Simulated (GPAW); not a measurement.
CoIr, 2 atoms in the cell. The structure is hexagonal, space group P-6m2 (No. 187). The conventional cell has a = 2.675 Å, b = 2.675 Å, c = 4.103 Å, α = 90.00°, β = 90.00°, γ = 120.00°. Ir (site symmetry -6m2) is surrounded by 6 Co at 2.57 Å and 6 Ir at 2.67 Å. Co (site symmetry -6m2) has 6 Ir at 2.57 Å and 6 Co at 2.67 Å as nearest neighbours. The cell comes from a database or a generator and needn't be the stable form of this composition.

```yaml
Program: GPAW 26.7.0
Task: equation of state
Functional: LDA
Potentials_or_basis: the program's PAW data sets (release 1.2.1) made for this functional
Cutoff: 600 eV
Basis: pw
k_mesh: 8 × 8 × 4
Occupations: fermi-dirac, width 0.05 eV
Spin: collinear spin, ferromagnetic start
Starting_moments: "[0.6, 2.0] μB"
Maxiter: 150
Eos_scales: "[0.94, 0.96, 0.98, 1.0, 1.02, 1.04, 1.06]"
```

Potentials or basis: the program's PAW data sets (release 1.2.1) made for this functional, pw.

The run is started by

```sh
$ OMP_NUM_THREADS=1 python run.py
```

Hardware: 1 thread of Arm Neoverse N1, with other jobs on the host.

Question: Estimate the wall time of this run.

Answer: It took 5.8 min on 1 thread of Arm Neoverse N1, on a shared host, peak memory 0.24 GiB. Counts: scf iterations 105, plane waves 808, bands 24, k points 30.
